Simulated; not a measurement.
# Os: a two-dimensional strain map

The task, for Os: map the energy over biaxial and axial strain.

Program: an electronic-structure code. Level of theory: DFT r2SCAN, scalar-relativistic, plane waves, PAW. These are calculated values, not measurements.

## Step 1: Starting point

Symmetry: Fm-3m, No. 225, cubic system. Conventional cell: a = 3.890 Å, b = 3.890 Å, c = 3.890 Å, α = 90.00°, β = 90.00°, γ = 90.00°. Os (site symmetry m-3m) has 12 Os at 2.75 Å in its first shell of neighbours.

Coordinates:

```
Os
1.0
     0.00000    1.94500    1.94500
     1.94500    0.00000    1.94500
     1.94500    1.94500    0.00000
Os
1
Direct
  0.00000 0.00000 0.00000
```

No relaxation comes first: the listed cell is the starting point.

## Step 2: Zero of energy

Reference values: F = -11397.4454 eV; pressure -16.89 GPa; largest force 0.000 eV/Å; gap on the mesh none (metal). It was computed beforehand with the settings of the runs below.

## Step 3: Next: a two-dimensional strain map

The cell is strained by p along both x and y and by q along z, with fractional coordinates fixed.

## Step 4: Point p = -0.030, q = -0.030

input.yaml reads:

```yaml
crystal:
  lattice:
    - [0.0, 1.88665, 1.88665]
    - [1.88665, 0.0, 1.88665]
    - [1.88665, 1.88665, 0.0]
  atoms:
    - { symbol: Os, position: [0.0, 0.0, 0.0] }
basis:
  ecutwfc: 500
kpoints:
  mp_grid: { grid: [20, 20, 20] }
hamiltonian:
  xc: r2scan
scf:
  occupations: { method: gaussian, width: 0.15 }
output:
  forces: true
  stress: true
  eigenvalues: true
```

On the command line:

```
$ dft run input.yaml --threads 1 --pin off --max-ram 2560MiB --backend cpu --events-out ev --progress --plain --runs-dir out
```

The log of the run, shortened:

```text
Warning: RAYON_NUM_THREADS=1 ignored (pool sized by the plan → 1); use --threads N
[...]
Pseudopotentials: kind: paw
Pseudopotential: Os, paw, valence charge 16, recommended cutoff 500 eV (meta_gga), Os.paw
Functional definition: r2SCAN
[...]
Crystal: 1 atoms, lattice volume = 13.431 Å³
Basis set: ecut = 500 eV, 331 PW (Γ), exchange–correlation on 80×80×80 points (64 copies of the dense FFT grid, shifted against one another)
Bands: 12, of which v1, the nominal top of the filled ones, is band 8 counted from 1 (7 counted from 0)
Symmetry: 48 space group operations
Space group: Fm-3m (ITA 225), of the structure as read, at distance tolerance 2.4e-5 Å
k-points: 256 of 8000
[...]
SCF converged after 6 iterations
Free energy (F): -11397.439242 eV
[...]
E sigma→0 (E₀):  -11397.434218 eV
Entropy (-TS):   -0.010048 eV (-10.048 meV/atom)
Fermi energy:    27.012424 eV
[...]
--- Forces (eV/Å), atoms counted from 1 ---
  atom   1  Os    -0.00000000     0.00000000     0.00000000
[...]
--- Stress (GPa, compression-positive) ---
       21.796496       0.000000       0.000000
       -0.000000      21.796496       0.000000
        0.000000      -0.000000      21.796496
  P = ⅓ Tr σ = 21.7965 GPa (217.965 kbar)
--- Band table (eV; the first three rows and the last of 256) ---
  k-point 0: bands = ["-61.5737", "-19.7256", "-19.7256", "-19.7256", "15.3097", "23.6808", "23.6808", "23.6808", "27.0436", "27.0436", "40.7916", "47.0973"]
[...]
```

It took 5.1 s on 1 thread of Arm Neoverse V1, shared host; peak memory 0.35 GiB.

## Step 5: At p = -0.030, q = 0.000

Edit input.yaml of step 4 so:

```diff
@@ -2,4 +2,4 @@
   lattice:
-    - [0.0, 1.88665, 1.88665]
-    - [1.88665, 0.0, 1.88665]
+    - [0.0, 1.88665, 1.945]
+    - [1.88665, 0.0, 1.945]
     - [1.88665, 1.88665, 0.0]
```

On the command line:

```
$ dft run input.yaml --threads 1 --pin off --max-ram 2560MiB --backend cpu --events-out ev --progress --plain --runs-dir out
```

The log of the run, shortened:

```text
[...]
SCF converged after 6 iterations
Free energy (F): -11397.466998 eV
[...]
E sigma→0 (E₀):  -11397.462151 eV
Entropy (-TS):   -0.009695 eV (-9.695 meV/atom)
Fermi energy:    26.042528 eV
[...]
--- Forces (eV/Å), atoms counted from 1 ---
  atom   1  Os    -0.00000000     0.00000000    -0.00000000
[...]
--- Stress (GPa, compression-positive) ---
       10.812732       0.000000      -0.000000
        0.000000      10.812732      -0.000000
       -0.000000      -0.000000       0.011528
  P = ⅓ Tr σ = 7.2123 GPa (72.123 kbar)
--- Band table (eV; the first three rows and the last of 641) ---
  k-point 0: bands = ["-62.5012", "-20.7095", "-20.6963", "-20.6963", "14.6114", "22.5386", "23.0284", "23.0284", "25.7388", "26.3774", "39.9085", "45.2966"]
[...]
```

Wall time 15 s (1 thread of Arm Neoverse V1, shared host); peak memory 0.42 GiB.

## Step 6: Point p = -0.030, q = 0.030

Edit input.yaml of step 5 so:

```diff
@@ -2,4 +2,4 @@
   lattice:
-    - [0.0, 1.88665, 1.945]
-    - [1.88665, 0.0, 1.945]
+    - [0.0, 1.88665, 2.00335]
+    - [1.88665, 0.0, 2.00335]
     - [1.88665, 1.88665, 0.0]
```

On the command line:

```
$ dft run input.yaml --threads 1 --pin off --max-ram 2560MiB --backend cpu --events-out ev --progress --plain --runs-dir out
```

The log of the run, shortened:

```text
[...]
SCF converged after 6 iterations
Free energy (F): -11397.441237 eV
[...]
E sigma→0 (E₀):  -11397.436571 eV
Entropy (-TS):   -0.009332 eV (-9.332 meV/atom)
Fermi energy:    25.128549 eV
[...]
--- Forces (eV/Å), atoms counted from 1 ---
  atom   1  Os     0.00000000    -0.00000000     0.00000000
[...]
--- Stress (GPa, compression-positive) ---
        2.569101       0.000000      -0.000000
        0.000000       2.569101      -0.000000
       -0.000000      -0.000000     -19.316572
  P = ⅓ Tr σ = -4.7261 GPa (-47.261 kbar)
--- Band table (eV; the first three rows and the last of 641) ---
  k-point 0: bands = ["-63.3760", "-21.6417", "-21.6042", "-21.6042", "13.9599", "21.4781", "22.4206", "22.4206", "24.4988", "25.7303", "39.1024", "43.6721"]
[...]
```

Wall time 15 s (1 thread of Arm Neoverse V1, shared host); peak memory 0.45 GiB.

## Step 7: At p = 0.000, q = -0.030

Edit input.yaml of step 6 so:

```diff
@@ -2,5 +2,5 @@
   lattice:
-    - [0.0, 1.88665, 2.00335]
-    - [1.88665, 0.0, 2.00335]
-    - [1.88665, 1.88665, 0.0]
+    - [0.0, 1.945, 1.88665]
+    - [1.945, 0.0, 1.88665]
+    - [1.945, 1.945, 0.0]
   atoms:
```

On the command line:

```
$ dft run input.yaml --threads 1 --pin off --max-ram 2560MiB --backend cpu --events-out ev --progress --plain --runs-dir out
```

The log of the run, shortened:

```text
[...]
SCF converged after 6 iterations
Free energy (F): -11397.468317 eV
[...]
E sigma→0 (E₀):  -11397.463145 eV
Entropy (-TS):   -0.010343 eV (-10.343 meV/atom)
Fermi energy:    25.098915 eV
[...]
--- Forces (eV/Å), atoms counted from 1 ---
  atom   1  Os     0.00000000    -0.00000000    -0.00000000
[...]
--- Stress (GPa, compression-positive) ---
       -9.037144       0.000000      -0.000000
        0.000000      -9.037144      -0.000000
       -0.000000      -0.000000       1.142139
  P = ⅓ Tr σ = -5.6440 GPa (-56.440 kbar)
--- Band table (eV; the first three rows and the last of 641) ---
  k-point 0: bands = ["-63.4034", "-21.6493", "-21.6493", "-21.6410", "13.9388", "21.9116", "21.9116", "22.3663", "24.8183", "25.3970", "39.0260", "44.6031"]
[...]
```

It took 15 s on 1 thread of Arm Neoverse V1, shared host; peak memory 0.43 GiB.

## Step 8: p = 0.000, q = 0.030

Edit input.yaml of step 7 so:

```diff
@@ -2,4 +2,4 @@
   lattice:
-    - [0.0, 1.945, 1.88665]
-    - [1.945, 0.0, 1.88665]
+    - [0.0, 1.945, 2.00335]
+    - [1.945, 0.0, 2.00335]
     - [1.945, 1.945, 0.0]
```

On the command line:

```
$ dft run input.yaml --threads 1 --pin off --max-ram 2560MiB --backend cpu --events-out ev --progress --plain --runs-dir out
```

The log of the run, shortened:

```text
[...]
SCF converged after 6 iterations
Free energy (F): -11397.378525 eV
[...]
E sigma→0 (E₀):  -11397.373022 eV
Entropy (-TS):   -0.011007 eV (-11.007 meV/atom)
Fermi energy:    23.322167 eV
[...]
--- Forces (eV/Å), atoms counted from 1 ---
  atom   1  Os     0.00000000    -0.00000000     0.00000000
[...]
--- Stress (GPa, compression-positive) ---
      -23.273739       0.000000      -0.000000
        0.000000     -23.273739      -0.000000
       -0.000000      -0.000000     -31.382788
  P = ⅓ Tr σ = -25.9768 GPa (-259.768 kbar)
--- Band table (eV; the first three rows and the last of 641) ---
  k-point 0: bands = ["-65.1142", "-23.4376", "-23.4276", "-23.4276", "12.6850", "20.2538", "20.6828", "20.6828", "23.0423", "23.5833", "37.3402", "42.3223"]
[...]
```

Run time: 16 s. Hardware: 1 thread of Arm Neoverse V1, shared host; peak memory 0.46 GiB.

## Step 9: Point p = 0.030, q = -0.030

Edit input.yaml of step 8 so:

```diff
@@ -2,5 +2,5 @@
   lattice:
-    - [0.0, 1.945, 2.00335]
-    - [1.945, 0.0, 2.00335]
-    - [1.945, 1.945, 0.0]
+    - [0.0, 2.00335, 1.88665]
+    - [2.00335, 0.0, 1.88665]
+    - [2.00335, 2.00335, 0.0]
   atoms:
```

On the command line:

```
$ dft run input.yaml --threads 1 --pin off --max-ram 2560MiB --backend cpu --events-out ev --progress --plain --runs-dir out
```

The log of the run, shortened:

```text
[...]
SCF converged after 6 iterations
Free energy (F): -11397.354670 eV
[...]
E sigma→0 (E₀):  -11397.349625 eV
Entropy (-TS):   -0.010090 eV (-10.090 meV/atom)
Fermi energy:    23.344628 eV
[...]
--- Forces (eV/Å), atoms counted from 1 ---
  atom   1  Os     0.00000000     0.00000000    -0.00000000
[...]
--- Stress (GPa, compression-positive) ---
      -31.467358       0.000000      -0.000000
        0.000000     -31.467358      -0.000000
       -0.000000      -0.000000     -12.872259
  P = ⅓ Tr σ = -25.2690 GPa (-252.690 kbar)
--- Band table (eV; the first three rows and the last of 641) ---
  k-point 0: bands = ["-65.0864", "-23.4080", "-23.4080", "-23.3894", "12.7041", "20.3123", "20.3123", "21.1251", "22.8065", "23.8210", "37.4168", "42.3249"]
[...]
```

It took 16 s on 1 thread of Arm Neoverse V1, shared host; peak memory 0.46 GiB.

## Step 10: Point p = 0.030, q = 0.000

Edit input.yaml of step 9 so:

```diff
@@ -2,4 +2,4 @@
   lattice:
-    - [0.0, 2.00335, 1.88665]
-    - [2.00335, 0.0, 1.88665]
+    - [0.0, 2.00335, 1.945]
+    - [2.00335, 0.0, 1.945]
     - [2.00335, 2.00335, 0.0]
```

On the command line:

```
$ dft run input.yaml --threads 1 --pin off --max-ram 2560MiB --backend cpu --events-out ev --progress --plain --runs-dir out
```

The log of the run, shortened:

```text
[...]
SCF converged after 6 iterations
Free energy (F): -11397.293042 eV
[...]
E sigma→0 (E₀):  -11397.287260 eV
Entropy (-TS):   -0.011564 eV (-11.564 meV/atom)
Fermi energy:    22.477998 eV
[...]
--- Forces (eV/Å), atoms counted from 1 ---
  atom   1  Os    -0.00000000     0.00000000     0.00000000
[...]
--- Stress (GPa, compression-positive) ---
      -36.419440       0.000000      -0.000000
        0.000000     -36.419440      -0.000000
       -0.000000      -0.000000     -28.686602
  P = ⅓ Tr σ = -33.8418 GPa (-338.418 kbar)
--- Band table (eV; the first three rows and the last of 641) ---
  k-point 0: bands = ["-65.9243", "-24.2744", "-24.2744", "-24.2680", "12.1005", "19.6849", "19.6849", "20.0835", "22.2168", "22.7089", "36.5367", "41.6684"]
[...]
```

Wall time 16 s (1 thread of Arm Neoverse V1, shared host); peak memory 0.47 GiB.

## Step 11: Point p = 0.030, q = 0.030

Edit input.yaml of step 10 so:

```diff
@@ -2,4 +2,4 @@
   lattice:
-    - [0.0, 2.00335, 1.945]
-    - [2.00335, 0.0, 1.945]
+    - [0.0, 2.00335, 2.00335]
+    - [2.00335, 0.0, 2.00335]
     - [2.00335, 2.00335, 0.0]
```

On the command line:

```
$ dft run input.yaml --threads 1 --pin off --max-ram 2560MiB --backend cpu --events-out ev --progress --plain --runs-dir out
```

The log of the run, shortened:

```text
Warning: RAYON_NUM_THREADS=1 ignored (pool sized by the plan → 1); use --threads N
[...]
[... 3 set-up lines as earlier in the session ...]
[...]
Crystal: 1 atoms, lattice volume = 16.081 Å³
Basis set: ecut = 500 eV, 411 PW (Γ), exchange–correlation on 96×96×96 points (64 copies of the dense FFT grid, shifted against one another)
[...]
--- Forces (eV/Å), atoms counted from 1 ---
  atom   1  Os     0.00000000     0.00000000    -0.00000000
[...]
--- Stress (GPa, compression-positive) ---
      -40.587268      -0.000000       0.000000
        0.000000     -40.587268       0.000000
        0.000000      -0.000000     -40.587268
  P = ⅓ Tr σ = -40.5873 GPa (-405.873 kbar)
--- Band table (eV; the first three rows and the last of 256) ---
  k-point 0: bands = ["-66.7111", "-25.0879", "-25.0879", "-25.0879", "11.5366", "19.1086", "19.1086", "19.1086", "21.6442", "21.6442", "35.7338", "41.0246"]
[...]
```

Wall time 7.6 s (1 thread of Arm Neoverse V1, shared host); peak memory 0.39 GiB.

## Step 12: p = -0.030, q = -0.015

Edit input.yaml of step 11 so:

```diff
@@ -2,5 +2,5 @@
   lattice:
-    - [0.0, 2.00335, 2.00335]
-    - [2.00335, 0.0, 2.00335]
-    - [2.00335, 2.00335, 0.0]
+    - [0.0, 1.88665, 1.915825]
+    - [1.88665, 0.0, 1.915825]
+    - [1.88665, 1.88665, 0.0]
   atoms:
```

On the command line:

```
$ dft run input.yaml --threads 1 --pin off --max-ram 2560MiB --backend cpu --events-out ev --progress --plain --runs-dir out
```

The log of the run, shortened:

```text
[...]
SCF converged after 6 iterations
Free energy (F): -11397.460149 eV
[...]
E sigma→0 (E₀):  -11397.455105 eV
Entropy (-TS):   -0.010088 eV (-10.088 meV/atom)
Fermi energy:    26.520427 eV
[...]
--- Forces (eV/Å), atoms counted from 1 ---
  atom   1  Os    -0.00000000    -0.00000000    -0.00000000
[...]
--- Stress (GPa, compression-positive) ---
       15.916473       0.000000      -0.000000
        0.000000      15.916473      -0.000000
       -0.000000      -0.000000      10.614217
  P = ⅓ Tr σ = 14.1491 GPa (141.491 kbar)
--- Band table (eV; the first three rows and the last of 641) ---
  k-point 0: bands = ["-62.0437", "-20.2237", "-20.2188", "-20.2188", "14.9545", "23.0991", "23.3488", "23.3488", "26.3835", "26.7082", "40.3398", "46.1732"]
[...]
```

Run time: 13 s. Hardware: 1 thread of Arm Neoverse V1, shared host; peak memory 0.42 GiB.

## Step 13: p = -0.030, q = 0.015

Edit input.yaml of step 12 so:

```diff
@@ -2,4 +2,4 @@
   lattice:
-    - [0.0, 1.88665, 1.915825]
-    - [1.88665, 0.0, 1.915825]
+    - [0.0, 1.88665, 1.974175]
+    - [1.88665, 0.0, 1.974175]
     - [1.88665, 1.88665, 0.0]
```

On the command line:

```
$ dft run input.yaml --threads 1 --pin off --max-ram 2560MiB --backend cpu --events-out ev --progress --plain --runs-dir out
```

The log of the run, shortened:

```text
Warning: RAYON_NUM_THREADS=1 ignored (pool sized by the plan → 1); use --threads N
[...]
[... 3 set-up lines as earlier in the session ...]
[...]
Crystal: 1 atoms, lattice volume = 14.054 Å³
Basis set: ecut = 500 eV, 347 PW (Γ), exchange–correlation on 80×80×80 points (64 copies of the dense FFT grid, shifted against one another)
[...]
--- Forces (eV/Å), atoms counted from 1 ---
  atom   1  Os     0.00000000     0.00000000     0.00000000
[...]
--- Stress (GPa, compression-positive) ---
        6.438347       0.000000       0.000000
        0.000000       6.438347       0.000000
        0.000000       0.000000     -10.086229
  P = ⅓ Tr σ = 0.9302 GPa (9.302 kbar)
--- Band table (eV; the first three rows and the last of 641) ---
  k-point 0: bands = ["-62.9446", "-21.1819", "-21.1573", "-21.1573", "14.2802", "21.9990", "22.7194", "22.7194", "25.1105", "26.0518", "39.4965", "44.4640"]
[...]
```

Run time: 15 s. Hardware: 1 thread of Arm Neoverse V1, shared host; peak memory 0.43 GiB.

## Step 14: At p = -0.015, q = -0.030

Edit input.yaml of step 13 so:

```diff
@@ -2,5 +2,5 @@
   lattice:
-    - [0.0, 1.88665, 1.974175]
-    - [1.88665, 0.0, 1.974175]
-    - [1.88665, 1.88665, 0.0]
+    - [0.0, 1.915825, 1.88665]
+    - [1.915825, 0.0, 1.88665]
+    - [1.915825, 1.915825, 0.0]
   atoms:
```

On the command line:

```
$ dft run input.yaml --threads 1 --pin off --max-ram 2560MiB --backend cpu --events-out ev --progress --plain --runs-dir out
```

The log of the run, shortened:

```text
[...]
SCF converged after 6 iterations
Free energy (F): -11397.473917 eV
[...]
E sigma→0 (E₀):  -11397.468716 eV
Entropy (-TS):   -0.010401 eV (-10.401 meV/atom)
Fermi energy:    26.036063 eV
[...]
--- Forces (eV/Å), atoms counted from 1 ---
  atom   1  Os     0.00000000     0.00000000    -0.00000000
[...]
--- Stress (GPa, compression-positive) ---
        5.213017       0.000000       0.000000
        0.000000       5.213017      -0.000000
        0.000000      -0.000000      10.454018
  P = ⅓ Tr σ = 6.9600 GPa (69.600 kbar)
--- Band table (eV; the first three rows and the last of 641) ---
  k-point 0: bands = ["-62.5069", "-20.7086", "-20.7086", "-20.7048", "14.6060", "22.7738", "22.7738", "23.0143", "25.9029", "26.2120", "39.8880", "45.8218"]
[...]
```

Run time: 14 s. Hardware: 1 thread of Arm Neoverse V1, shared host; peak memory 0.42 GiB.

## Step 15: Point p = -0.015, q = 0.000

Edit input.yaml of step 14 so:

```diff
@@ -2,4 +2,4 @@
   lattice:
-    - [0.0, 1.915825, 1.88665]
-    - [1.915825, 0.0, 1.88665]
+    - [0.0, 1.915825, 1.945]
+    - [1.915825, 0.0, 1.945]
     - [1.915825, 1.915825, 0.0]
```

On the command line:

```
$ dft run input.yaml --threads 1 --pin off --max-ram 2560MiB --backend cpu --events-out ev --progress --plain --runs-dir out
```

The log of the run, shortened:

```text
[...]
SCF converged after 6 iterations
Free energy (F): -11397.474999 eV
[...]
E sigma→0 (E₀):  -11397.469606 eV
Entropy (-TS):   -0.010785 eV (-10.785 meV/atom)
Fermi energy:    25.095265 eV
[...]
--- Forces (eV/Å), atoms counted from 1 ---
  atom   1  Os     0.00000000     0.00000000     0.00000000
[...]
--- Stress (GPa, compression-positive) ---
       -4.352181       0.000000       0.000000
        0.000000      -4.352181       0.000000
        0.000000       0.000000      -8.907789
  P = ⅓ Tr σ = -5.8707 GPa (-58.707 kbar)
--- Band table (eV; the first three rows and the last of 641) ---
  k-point 0: bands = ["-63.4096", "-21.6561", "-21.6520", "-21.6520", "13.9336", "21.8960", "22.1298", "22.1298", "24.9586", "25.2571", "39.0055", "44.6033"]
[...]
```

It took 15 s on 1 thread of Arm Neoverse V1, shared host; peak memory 0.43 GiB.

## Step 16: At p = -0.015, q = 0.030

Edit input.yaml of step 15 so:

```diff
@@ -2,4 +2,4 @@
   lattice:
-    - [0.0, 1.915825, 1.945]
-    - [1.915825, 0.0, 1.945]
+    - [0.0, 1.915825, 2.00335]
+    - [1.915825, 0.0, 2.00335]
     - [1.915825, 1.915825, 0.0]
@@ -19 +19,5 @@
   eigenvalues: true
+  write_density: true
+  write_potential: true
+  elf: true
+  volumetric_format: npy
```

On the command line:

```
$ dft run input.yaml --threads 1 --pin off --max-ram 2560MiB --backend cpu --events-out ev --progress --plain --runs-dir out
```

The log of the run, shortened:

```text
[...]
SCF converged after 6 iterations
Free energy (F): -11397.428144 eV
[...]
E sigma→0 (E₀):  -11397.423113 eV
Entropy (-TS):   -0.010062 eV (-10.062 meV/atom)
Fermi energy:    24.206644 eV
[...]
--- Forces (eV/Å), atoms counted from 1 ---
  atom   1  Os     0.00000000     0.00000000    -0.00000000
[...]
--- Stress (GPa, compression-positive) ---
      -11.548462       0.000000       0.000000
        0.000000     -11.548462       0.000000
        0.000000       0.000000     -25.832246
  P = ⅓ Tr σ = -16.3097 GPa (-163.097 kbar)
--- Band table (eV; the first three rows and the last of 641) ---
  k-point 0: bands = ["-64.2634", "-22.5589", "-22.5372", "-22.5372", "13.3055", "20.8558", "21.5299", "21.5299", "23.7633", "24.6294", "38.2007", "42.9893"]
[...]
```

Wall time 20 s (1 thread of Arm Neoverse V1, shared host); peak memory 0.44 GiB.

Axes a, b and c in the maps are those of this run's conventional cell (a, b, c = 2.709, 2.709, 4.007 Å).

Density in a lattice plane of the grid's cell (edges 2.71 and 4.01 Å, at 0.000 of the third edge), which holds Os.

Values in e/Å³, 12 rows by 8 columns:
```
7.38 5.95 2.41 0.65 0.42 0.65 2.41 5.95
3.66 2.52 0.99 0.44 0.35 0.44 0.99 2.52
0.74 0.61 0.44 0.35 0.32 0.35 0.44 0.61
0.31 0.31 0.32 0.34 0.35 0.34 0.32 0.31
0.21 0.23 0.30 0.37 0.41 0.37 0.30 0.23
0.18 0.21 0.30 0.40 0.45 0.40 0.30 0.21
0.21 0.23 0.30 0.37 0.41 0.37 0.30 0.23
0.31 0.31 0.32 0.34 0.35 0.34 0.32 0.31
0.74 0.61 0.44 0.35 0.32 0.35 0.44 0.61
3.66 2.52 0.99 0.44 0.35 0.44 0.99 2.52
7.38 5.95 2.41 0.65 0.42 0.65 2.41 5.95
7.66 7.37 3.45 0.80 0.46 0.80 3.45 7.37
```
Columns run along the first of these edges and rows up along the second, over one cell in 8 and 12 even steps from the bottom left corner. Atoms in the plane (fractional): Os at (0.00, 0.00).

ELF in the same plane.

Ten even steps from '0' (0.17) to '9' (0.70):
```
4689742242247986
9998531232135899
9985311232113589
6642112333211246
2211223343322112
1112334434433211
1122333333333221
0112333333333211
0011233333332110
0001233444332100
0011233333332110
0112333333333211
1122333333333221
1112334434433211
2211223343322112
6642112333211246
9985311232113589
9998531232135899
4689742242247986
0379852343258973
```
Columns run along the first of these edges and rows up along the second, over one cell in 16 and 20 even steps from the bottom left corner. Atoms in the plane (fractional): Os at (0.00, 0.00).

Both are smooth fields of the valence electrons: close to the nuclei they are not physical.

## Step 17: Point p = 0.000, q = -0.015

input.yaml reads:

```yaml
crystal:
  lattice:
    - [0.0, 1.945, 1.915825]
    - [1.945, 0.0, 1.915825]
    - [1.945, 1.945, 0.0]
  atoms:
    - { symbol: Os, position: [0.0, 0.0, 0.0] }
basis:
  ecutwfc: 500
kpoints:
  mp_grid: { grid: [20, 20, 20] }
hamiltonian:
  xc: r2scan
scf:
  occupations: { method: gaussian, width: 0.15 }
output:
  forces: true
  stress: true
  eigenvalues: true
```

On the command line:

```
$ dft run input.yaml --threads 1 --pin off --max-ram 2560MiB --backend cpu --events-out ev --progress --plain --runs-dir out
```

The log of the run, shortened:

```text
Warning: RAYON_NUM_THREADS=1 ignored (pool sized by the plan → 1); use --threads N
[...]
[... 3 set-up lines as earlier in the session ...]
[...]
Crystal: 1 atoms, lattice volume = 14.495 Å³
Basis set: ecut = 500 eV, 339 PW (Γ), exchange–correlation on 80×80×96 points (64 copies of the dense FFT grid, shifted against one another)
[...]
--- Forces (eV/Å), atoms counted from 1 ---
  atom   1  Os     0.00000000     0.00000000     0.00000000
[...]
--- Stress (GPa, compression-positive) ---
      -13.075189       0.000000       0.000000
        0.000000     -13.075189       0.000000
        0.000000       0.000000      -8.555518
  P = ⅓ Tr σ = -11.5686 GPa (-115.686 kbar)
--- Band table (eV; the first three rows and the last of 641) ---
  k-point 0: bands = ["-63.8488", "-22.1135", "-22.1135", "-22.1104", "13.6092", "21.5864", "21.5864", "21.8116", "24.5038", "24.7883", "38.5748", "44.2622"]
[...]
```

Run time: 15 s. Hardware: 1 thread of Arm Neoverse V1, shared host; peak memory 0.44 GiB.

(Part 1 of 2 ends here.)
